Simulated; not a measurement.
# Si7Ge: other elements on the same sites, part 3 of 3

Aim: put other elements on the sites of Si7Ge (Ge → C, Si → Sn), relax each crystal within the symmetry of the start, and see how size, gap and stability follow.

DFT r2SCAN, scalar-relativistic, plane waves, PAW. The steps go on from the part before.

### 5 Full relaxation (Sn7C)

input.yaml reads:

```yaml
crystal:
  lattice:
    - [6.1977176535, 0.0, 0.0]
    - [0.0, 6.1977176535, 0.0]
    - [0.0, 0.0, 6.1977176535]
  atoms:
    - { symbol: Sn, position: [0.2153540549, 0.2153540549, 0.2153540549] }
    - { symbol: Sn, position: [0.0, 0.5, 0.5] }
    - { symbol: Sn, position: [0.5, 0.5, 0.0] }
    - { symbol: Sn, position: [0.5, 0.0, 0.5] }
    - { symbol: Sn, position: [0.7846459451, 0.2153540549, 0.7846459451] }
    - { symbol: Sn, position: [0.7846459451, 0.7846459451, 0.2153540549] }
    - { symbol: Sn, position: [0.2153540549, 0.7846459451, 0.7846459451] }
    - { symbol: C, position: [0.0, 0.0, 0.0] }
basis:
  ecutwfc: 500
kpoints:
  mp_grid: { grid: [6, 6, 6] }
hamiltonian:
  xc: r2scan
scf:
  occupations: { method: gaussian, width: 0.1 }
output:
  forces: true
  stress: true
  eigenvalues: true
relax:
  adjacent_minimum: "off"
  f_tol: 0.01
  max_steps: 60
  cell: { stress_tol: 0.1 }
```

On the command line:

```console
dft run input.yaml --threads 2 --pin off --max-ram 5120MiB --backend cpu --events-out ev --progress --plain --runs-dir out
```

Output:

```text
Warning: RAYON_NUM_THREADS=2 ignored (pool sized by the plan → 2); use --threads N
Engine: dft, x86_64-unknown-linux-gnu
Pseudopotentials: kind: paw
Pseudopotential: Sn, paw, valence charge 14, recommended cutoff 500 eV (meta_gga), Sn.paw
Pseudopotential: C, paw, valence charge 4, recommended cutoff 500 eV (meta_gga), C.paw
Functional definition: r2SCAN
  parameter k0 = 0.174
  parameter k1 = 0.065
  parameter a1 = 4.9479
  exchange = r2scan_x(k0 = k0, k1 = k1, a1 = a1)
  correlation = r2scan_c
Crystal: 8 atoms, lattice volume = 238.065 Å³
Basis set: ecut = 500 eV, 6031 PW (Γ), exchange–correlation on 192×192×192 points (64 copies of the dense FFT grid, shifted against one another)
Bands: 62, of which v1, the nominal top of the filled ones, is band 51 counted from 1 (50 counted from 0)
Symmetry: 24 space group operations
Space group: P-43m (ITA 215), of the structure as read, at distance tolerance 6.2e-5 Å
k-points: 20 of 216 (time reversal used)
Non-local potential: Sn, projectors of the file, l = 0: 2, l = 1: 2, l = 2: 2, l = 3: 2
Non-local potential: C, projectors of the file, l = 0: 2, l = 1: 2, l = 2: 1
PAW form: soft (Blöchl's): semilocal exchange-correlation on the pseudo side does not see the compensation charge
PAW frozen core: Sn, regenerated for the run's functional (the file was generated under x = pbe(κ = 0.804, μ = 0.2195149727645171), c = pbe(β = 0.06672455060314922))
PAW frozen core: C, regenerated for the run's functional (the file was generated under x = pbe(κ = 0.804, μ = 0.2195149727645171), c = pbe(β = 0.06672455060314922))
PAW one-centre angular grid: Sn, 590 points (default); XC on 249 of its mesh's 2787 points in the sphere
PAW one-centre angular grid: C, 302 points (default); XC on 239 of its mesh's 2573 points in the sphere
Initial density: superposition of atomic densities (neutral atoms: chi_scale 0, normalization atom), corrected by the library's trained network
Initial wavefunctions: pseudopotential atomic-orbital guess
Functional: x = r2scan, c = r2scan; τ floored in thin density (d = 2e-4 eV/Å³)
SCF iter   1: F=—  HF=-42518.763036 eV  |F-HF|=—  |Δ(HF+E_count)|=         —  Δρ=8.08e-3  dr2=3.11e-1  dr2_τ=3.15e-2  ethr=1.77e-3  ⟨swp⟩=7.1  Hψ=5148  notcnv=0  defer=9
preconditioner: auto → LDOS  [metal: Δε(μ)=0.066 eV  Ē_g=19.781 eV  σ=0.100 eV  W_gap=0.36  n_scr=56 (ndim 8)  ℏωp=24.3 eV  f_vac=0.037  D(μ)=1.62/eV (n_scr^D=6)  β→1.0]
SCF iter   2: F=—  HF=-42518.801506 eV  |F-HF|=—  |Δ(HF+E_count)|=   3.85e-2  Δρ=6.28e-3  dr2=2.51e-1  dr2_τ=1.93e-2  ethr=3.04e-4  ⟨swp⟩=3.0  Hψ=2015  notcnv=0  defer=85
SCF iter   3: F=—  HF=-42518.755424 eV  |F-HF|=—  |Δ(HF+E_count)|=   4.61e-2  Δρ=6.02e-4  dr2=6.21e-4  dr2_τ=6.39e-5  ethr=2.46e-4  ⟨swp⟩=2.0  Hψ=1604  notcnv=0  defer=85
SCF iter   4: F=—  HF=-42518.755754 eV  |F-HF|=—  |Δ(HF+E_count)|=   3.30e-4  Δρ=2.58e-4  dr2=1.61e-4  dr2_τ=1.01e-5  ethr=6.09e-7  ⟨swp⟩=2.0  Hψ=2237  notcnv=0  defer=85
SCF iter   5: F=—  HF=-42518.755678 eV  |F-HF|=—  |Δ(HF+E_count)|=   7.68e-5  Δρ=3.27e-5  dr2=3.66e-6  dr2_τ=1.75e-7  ethr=1.58e-7  ⟨swp⟩=2.0  Hψ=2176  notcnv=0  defer=85
SCF iter   6: F=—  HF=-42518.755661 eV  |F-HF|=—  |Δ(HF+E_count)|=   1.62e-5  Δρ=9.79e-6  dr2=1.91e-7  dr2_τ=1.55e-8  ethr=3.59e-9  ⟨swp⟩=3.0  Hψ=2261  notcnv=0  defer=85
SCF iter   7: F=-42518.755661 eV  HF=-42518.755661 eV  |F-HF|=1.34e-8  |Δ(HF+E_count)|=   1.44e-7  Δρ=3.01e-6  dr2=1.91e-8  dr2_τ=1.60e-9  ethr=9.80e-11  ⟨swp⟩=12.0  Hψ=5982  notcnv=0
SCF 1 converged in 7 iterations: F = -42518.755661 eV  dr2 = 1.91e-8
relax step   1: F+E_penalty+E_count = -42518.75566149 eV  Δ(F+E_penalty+E_count) = +0.000e0 eV  max|allowed force component| = 1.239e-2 eV/Å  Δτ_max = 0.0000 Å  P = -0.040 GPa  Ω = 238.065 Å³  (7 SCF iters, dr2 threshold 1.00e-7 eV, accepted)
Crystal: 8 atoms, lattice volume = 237.620 Å³
Initial density: handed on by an earlier stage of this run
Initial wavefunctions: those handed on with the density
iter 1 solved again at ethr=8.62e-8 eV; its pass at ethr=3.10e-3 eV (dr2=8.80e-5 eV) is discarded
SCF iter   1: F=—  HF=-42518.754849 eV  |F-HF|=—  |Δ(HF+E_count)|=         —  Δρ=1.96e-4  dr2=7.29e-5  dr2_τ=6.16e-4  ethr=8.62e-8  ⟨swp⟩=3.0  Hψ=5863  notcnv=0
preconditioner: auto → LDOS  [metal: Δε(μ)=0.065 eV  Ē_g=19.714 eV  σ=0.100 eV  W_gap=0.35  n_scr=56 (ndim 8)  ℏωp=24.3 eV  f_vac=0.043  D(μ)=1.71/eV (n_scr^D=6)  β→1.0]
SCF iter   2: F=—  HF=-42518.755732 eV  |F-HF|=—  |Δ(HF+E_count)|=   8.83e-4  Δρ=1.21e-4  dr2=5.81e-5  dr2_τ=1.40e-6  ethr=7.14e-8  ⟨swp⟩=3.0  Hψ=2420  notcnv=0
SCF iter   3: F=—  HF=-42518.755716 eV  |F-HF|=—  |Δ(HF+E_count)|=   1.65e-5  Δρ=4.35e-5  dr2=5.08e-6  dr2_τ=1.44e-7  ethr=5.70e-8  ⟨swp⟩=2.0  Hψ=2261  notcnv=0
SCF iter   4: F=—  HF=-42518.755690 eV  |F-HF|=—  |Δ(HF+E_count)|=   2.56e-5  Δρ=1.55e-5  dr2=9.54e-7  dr2_τ=7.08e-8  ethr=4.98e-9  ⟨swp⟩=2.0  Hψ=1562  notcnv=0
SCF iter   5: F=—  HF=-42518.755690 eV  |F-HF|=—  |Δ(HF+E_count)|=   1.91e-7  Δρ=2.84e-6  dr2=2.87e-8  dr2_τ=7.46e-9  ethr=9.35e-10  ⟨swp⟩=2.0  Hψ=1543  notcnv=0
SCF iter   6: F=-42518.755690 eV  HF=-42518.755690 eV  |F-HF|=4.58e-10  |Δ(HF+E_count)|=   2.05e-9  Δρ=8.68e-7  dr2=1.91e-9  dr2_τ=8.31e-11  ethr=9.40e-12  ⟨swp⟩=7.0  Hψ=4730  notcnv=0
SCF 2 converged in 6 iterations: F = -42518.755690 eV  dr2 = 1.91e-9
relax step   2: F+E_penalty+E_count = -42518.75568985 eV  Δ(F+E_penalty+E_count) = -2.837e-5 eV  max|allowed force component| = 9.137e-3 eV/Å  Δτ_max = 0.0036 Å  P = +0.059 GPa  Ω = 237.620 Å³  energy of the carried Pulay correction = +1.369e-5 eV  (6 SCF iters, dr2 threshold 9.59e-9 eV, accepted)
Initial wavefunctions: pseudopotential atomic-orbital guess (no wavefunctions were taken with the density)
iter 1 solved again at ethr=6.09e-8 eV; its pass at ethr=3.10e-3 eV (dr2=6.21e-5 eV) is discarded
SCF iter   1: F=—  HF=-42518.755708 eV  |F-HF|=—  |Δ(HF+E_count)|=         —  Δρ=9.13e-7  dr2=1.93e-9  dr2_τ=2.94e-10  ethr=6.09e-8  ⟨swp⟩=4.4  Hψ=8957  notcnv=0
eigensolver tolerance schedule: the retry pair's looser diagonalisation over-reported the residual by 32250.33 of it (diagonalisation noise at 1.73 of the residual, at the tolerance the schedule requests for it); recorded, not acted on — ethr = c·dr2/N_el stays at c = 1.0e-1
SCF iter   2: F=—  HF=-42518.755681 eV  |F-HF|=—  |Δ(HF+E_count)|=   2.69e-5  Δρ=6.03e-7  dr2=1.73e-9  dr2_τ=4.79e-11  ethr=1.89e-12  ⟨swp⟩=3.9  Hψ=3110  notcnv=0
SCF iter   3: F=-42518.755681 eV  HF=-42518.755681 eV  |F-HF|=0.00e0  |Δ(HF+E_count)|=  5.17e-10  Δρ=1.45e-7  dr2=4.40e-11  dr2_τ=2.66e-12  ethr=1.00e-12  ⟨swp⟩=6.9  Hψ=6070  notcnv=0
SCF 3 converged in 3 iterations: F = -42518.755681 eV  dr2 = 4.40e-11
relax step   3: F+E_penalty+E_count = -42518.75568129 eV  Δ(F+E_penalty+E_count) = +8.564e-6 eV  max|allowed force component| = 9.132e-3 eV/Å  Δτ_max = 0.0000 Å  P = +0.059 GPa  Ω = 237.620 Å³  stress off target by 5.86e-2 GPa  SCF on the basis re-selected at this cell (its energy is not comparable with the rows above)  (3 SCF iters)
basis re-selected at this cell: Δ(F+E_penalty+E_count) = +8.564e-6 eV, ΔP = -0.000 GPa vs the last step (what re-selecting the basis moved, of the pressure what is left beyond the Pulay correction that the steps carried, after the strain that the cell walked since its last selection, with what the two solves' SCF thresholds leave and, on support functions, any second-order correction that the steps lacked; it is no measure of the basis error at this ecutwfc). This SCF's stress stands 5.86e-2 GPa from its target on what of the cell is left free (relax.cell.stress_tol is 1.00e-1 GPa) and its largest allowed force component is 9.13e-3 eV/Å (relax.f_tol is 1.00e-2 eV/Å): within both
SCF converged after 3 iterations
Free energy (F): -42518.755681 eV
Harris-Foulkes:  -42518.755681 eV  (|F-HF|=0.00e0)
Internal energy: -42518.747113 eV  (E = F + TS)
E sigma→0 (E₀):  -42518.751397 eV
Entropy (-TS):   -0.008568 eV (-1.071 meV/atom)
Fermi energy:    8.119229 eV
--- Per-component energies (eV) ---
  E_band       = -880.791506
  E_kinetic    = 1389.729787
  E_local      = -7712.113058  (includes V_loc(G=0)·N_el)
  E_nonlocal   = -200.257538
  E_hartree    = 4477.154361
  E_xc         = -2663.209663
  E_vxc        = -788.334475  (∫ρ·V_xc dr)
  E_paw        = -29227.911407  (= ΣΔE_a)
  E_vpaw       = -2573.757935  (= ΣTr[D̂ρ^β])
  E_aug_tail   = 0.000000  (compensation charges beyond the density's cutoff)
  E_vtau       = 49.633065  (kinetic-family band-sum trace: ∫τ·v_τ [+ j·A + Jᵃ·Aᵃ] dr)
  E_ewald      = -8587.262060
  E_core_change = 5.122465  (= ΣΔE_core)
  E_smearing   = -0.008568  (= −TS)
  E_closure    = 0.000000  (closes the sum)
  Σ components = -42518.755681   (vs F -42518.755681, Δ=0.00e0)
--- Forces (eV/Å), atoms counted from 1 ---
  atom   1  Sn    -0.00913160    -0.00913160    -0.00913160
  atom   2  Sn     0.00000000    -0.00000000     0.00000000
  atom   3  Sn    -0.00000000    -0.00000000    -0.00000000
  atom   4  Sn    -0.00000000     0.00000000     0.00000000
  atom   5  Sn     0.00913160    -0.00913160     0.00913160
  atom   6  Sn     0.00913160     0.00913160    -0.00913160
  atom   7  Sn    -0.00913160     0.00913160     0.00913160
  atom   8  C      0.00000000    -0.00000000    -0.00000000
  max |Σ_I F_I| component: 4.11e-17 eV/Å
--- Stress (GPa, compression-positive) ---
        0.058606      -0.000000      -0.000000
       -0.000000       0.058606      -0.000000
       -0.000000      -0.000000       0.058606
  P = ⅓ Tr σ = 0.0586 GPa (0.586 kbar)
--- Band table (eV; the first three rows and the last of 20) ---
  k-point 0: bands = ["-14.2625", "-14.2625", "-14.2625", "-14.2134", "-14.2134", "-14.2134", "-14.1952", "-14.1752", "-14.1752", "-14.1148", "-14.1148", "-14.1148", "-14.0858", "-14.0858", "-14.0646", "-14.0646", "-14.0646", "-14.0495", "-14.0495", "-14.0495", "-13.8471", "-13.8471", "-13.8434", "-13.8434", "-13.8434", "-13.8228", "-13.8006", "-13.7520", "-13.7520", "-13.7172", "-13.7172", "-13.7172", "-13.6965", "-13.6965", "-13.6965", "-4.2971", "-1.5583", "0.4023", "0.4023", "0.4023", "0.6211", "0.6211", "4.9074", "4.9074", "4.9074", "5.7722", "5.7722", "5.7722", "7.1009", "8.4629", "8.4629", "8.4629", "8.7202", "8.7202", "9.1744", "9.1744", "9.1744", "10.4788", "11.1329", "11.1329", "11.1329", "13.8012"]
  k-point 1: bands = ["-14.2624", "-14.2624", "-14.2622", "-14.2216", "-14.2181", "-14.2181", "-14.1892", "-14.1751", "-14.1656", "-14.1152", "-14.1069", "-14.1069", "-14.0898", "-14.0839", "-14.0724", "-14.0634", "-14.0634", "-14.0536", "-14.0508", "-14.0508", "-13.8478", "-13.8472", "-13.8472", "-13.8446", "-13.8309", "-13.8185", "-13.8003", "-13.7569", "-13.7569", "-13.7190", "-13.7190", "-13.7183", "-13.6979", "-13.6943", "-13.6943", "-4.2500", "-1.6482", "-0.2139", "0.4261", "0.4261", "0.6545", "1.5019", "4.7301", "4.8102", "4.8102", "5.4458", "5.7667", "5.7667", "6.6575", "8.1419", "8.1419", "8.6345", "8.9268", "9.2530", "9.3408", "9.5577", "9.5577", "10.6484", "11.2126", "11.5863", "11.5863", "13.7868"]
  k-point 2: bands = ["-14.2620", "-14.2620", "-14.2618", "-14.2330", "-14.2265", "-14.2265", "-14.1761", "-14.1703", "-14.1483", "-14.1208", "-14.0994", "-14.0900", "-14.0900", "-14.0886", "-14.0867", "-14.0624", "-14.0624", "-14.0558", "-14.0543", "-14.0543", "-13.8546", "-13.8546", "-13.8412", "-13.8366", "-13.8138", "-13.8054", "-13.8040", "-13.7699", "-13.7668", "-13.7221", "-13.7221", "-13.7208", "-13.7010", "-13.6903", "-13.6903", "-4.1436", "-1.8799", "-0.5619", "0.4758", "0.4758", "0.7256", "2.6023", "4.3373", "4.5801", "4.5801", "4.9549", "5.7729", "5.9014", "5.9014", "7.5442", "7.5442", "8.9155", "9.3285", "9.6327", "10.4586", "10.4586", "10.4927", "10.7324", "11.7649", "12.4958", "12.4958", "13.0994"]
  k-point 19: bands = ["-14.2812", "-14.2812", "-14.2159", "-14.2159", "-14.2159", "-14.1844", "-14.1780", "-14.1780", "-14.1780", "-14.1162", "-14.1162", "-14.1162", "-14.1082", "-14.1082", "-14.1082", "-14.0521", "-14.0521", "-14.0468", "-14.0468", "-14.0468", "-13.8325", "-13.8312", "-13.8312", "-13.8312", "-13.7966", "-13.7966", "-13.7966", "-13.7834", "-13.7834", "-13.7834", "-13.7132", "-13.7132", "-13.7132", "-13.6873", "-13.6873", "-3.8768", "-1.0568", "-1.0568", "-1.0568", "1.2847", "1.2847", "1.2847", "1.7441", "5.8574", "5.8574", "5.8574", "6.9564", "7.3521", "7.3521", "7.3521", "7.9499", "7.9499", "8.8736", "8.8736", "8.8736", "11.2026", "11.2026", "12.1924", "12.1924", "12.1924", "12.3180", "12.3180"]
--- Relaxed structure (2 steps of the walk, 2 accepted, 1 SCFs on fresh bases) ---
  F+E_penalty+E_count = -42518.75568129 eV   max|allowed force component| = 9.132e-3 eV/Å   (the final SCF, on the basis selected at the relaxed cell)
  cell:  # Å, volume = 237.6196 Å³
    - [6.19385110378654, 8.024708101613482e-35, -6.0987781572262474e-34]
    - [8.024708101613482e-35, 6.19385110378654, -4.108650548026103e-33]
    - [-6.0987781572262474e-34, -4.108650548026103e-33, 6.19385110378654]
  atoms:
    - { symbol: Sn, position: [0.21568645167983747, 0.21568645167983747, 0.21568645167983747] }
    - { symbol: Sn, position: [1.7493571554895524e-20, 0.49999999999999994, 0.49999999999999994] }
    - { symbol: Sn, position: [0.49999999999999994, 0.49999999999999994, -1.7609067770344718e-34] }
    - { symbol: Sn, position: [0.49999999999999994, 2.624035733234529e-20, 0.49999999999999994] }
    - { symbol: Sn, position: [0.7843135483201625, 0.21568645167983747, 0.7843135483201625] }
    - { symbol: Sn, position: [0.7843135483201625, 0.7843135483201625, 0.21568645167983747] }
    - { symbol: Sn, position: [0.21568645167983747, 0.7843135483201625, 0.7843135483201625] }
    - { symbol: C, position: [1.7493571554897847e-20, 2.6240357332345546e-20, 7.250792611318414e-35] }
```

Wall time 57 s (2 threads of Oxide Virtual Turin-like (Zen 5), shared host); peak memory 1 GiB.

The steps of the relaxation:

```csv
step,E - E(step 1) (eV/cell),largest force component (eV/Å),pressure (GPa),volume (Å³)
1,0.0000,0.0124,-0.04,238.06
2,0.0000,0.0091,0.06,237.62
3,0.0000,0.0091,0.06,237.62
```

Step 1 is the start. Step 3 repeats the geometry before it on a plane-wave basis chosen anew for that cell, so its energy need not be comparable with the rows above.

|  | before | after | change |
| --- | --- | --- | --- |
| a (Å) | 6.198 | 6.194 | -0.1 % |
| b (Å) | 6.198 | 6.194 | -0.1 % |
| c (Å) | 6.198 | 6.194 | -0.1 % |
| volume (Å³/atom) | 29.76 | 29.70 | -0.2 % |
| shortest distance (Å) | 2.312 | 2.314 | +0.1 % |
| space group (0.01 Å) | P-43m | P-43m | same |

Forces and stress were held to the start's 24 operations: a distortion of lower symmetry was not tested.

### 6 The crystals compared

Lengths are those of the vectors of the cell that was run:

```tsv
swap	formula	volume (Å³/atom)	a (Å)	b (Å)	c (Å)	gap (eV)	space group	ΔH_f (eV/atom)
none	Si7Ge	20.44	5.468	5.468	5.468	0.59 d	P-43m (215)	0.003
Ge → C, Si → Sn	Sn7C	29.70	6.194	6.194	6.194	metal	P-43m (215)	0.425
```

Lengths are those of the computed cell. Gaps are Kohn-Sham gaps over the whole zone (d direct, i indirect). Formation energies count from the elements' standard states in the same functional (gases as molecules), at zero temperature and without zero-point motion.

### 7 What came out

This closing draws on all 3 parts.

```
              quantity                                                value
Ge → C, Si → Sn (Sn7C)  29.70 Å³/atom, gap none (metal), ΔH_f +0.42 eV/atom
```

What this shows: The volume per atom moves by +45.3 % with Ge → C, Si → Sn. The start has a gap, but Sn7C comes out metallic at this semilocal level, which can close small gaps. Si7Ge has the lowest formation energy in this structure (0.00 eV/atom). Sn7C lies above the elements, so it would not form from them in this structure.

Spin-orbit coupling is left out, though the cell holds Sn; it can move the gap.
